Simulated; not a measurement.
## LiRh: equation of state with LDA

The system is LiRh.

```
CELL_PARAMETERS angstrom
2.65230 0.00000 0.00000
-1.32615 2.29696 0.00000
0.00000 0.00000 4.32660
ATOMIC_POSITIONS crystal
Rh 0.66667 0.33333 0.00000
Li 0.00000 0.00000 0.50000
```

The cell comes from a database or a generator and needn't be the stable form of this composition.

```
Program             : unnamed code
Task                : equation of state
Functional          : LDA
Potentials or basis : built-in PAW
Cutoff              : 420 eV
Density cutoff      : 1680 eV
k mesh              : 11 × 11 × 6
Occupations         : fermi-dirac, width 0.05 eV
Spin                : no spin polarisation
```

The equilibrium volume is 12.49 Å³/atom, the bulk modulus at fixed shape and positions is 142 GPa and the pressure derivative of the bulk modulus is 4.8.

Energy against volume, from the lowest point:
| volume (Å³/atom) | energy (meV/atom) |
| --- | --- |
| 12.389 | 0.00 |
| 12.652 | 0.62 |
| 12.916 | 5.81 |
| 13.179 | 15.06 |
| 13.443 | 27.89 |
| 13.707 | 43.89 |
| 13.970 | 62.70 |

All runs of the series together: 8.7 s on 2 threads of Arm Neoverse V1 (shared host).

Caveat: the cell was scaled at fixed shape and fractional positions, which overstates the stiffness of a crystal with free parameters, most of all of layers and chains.
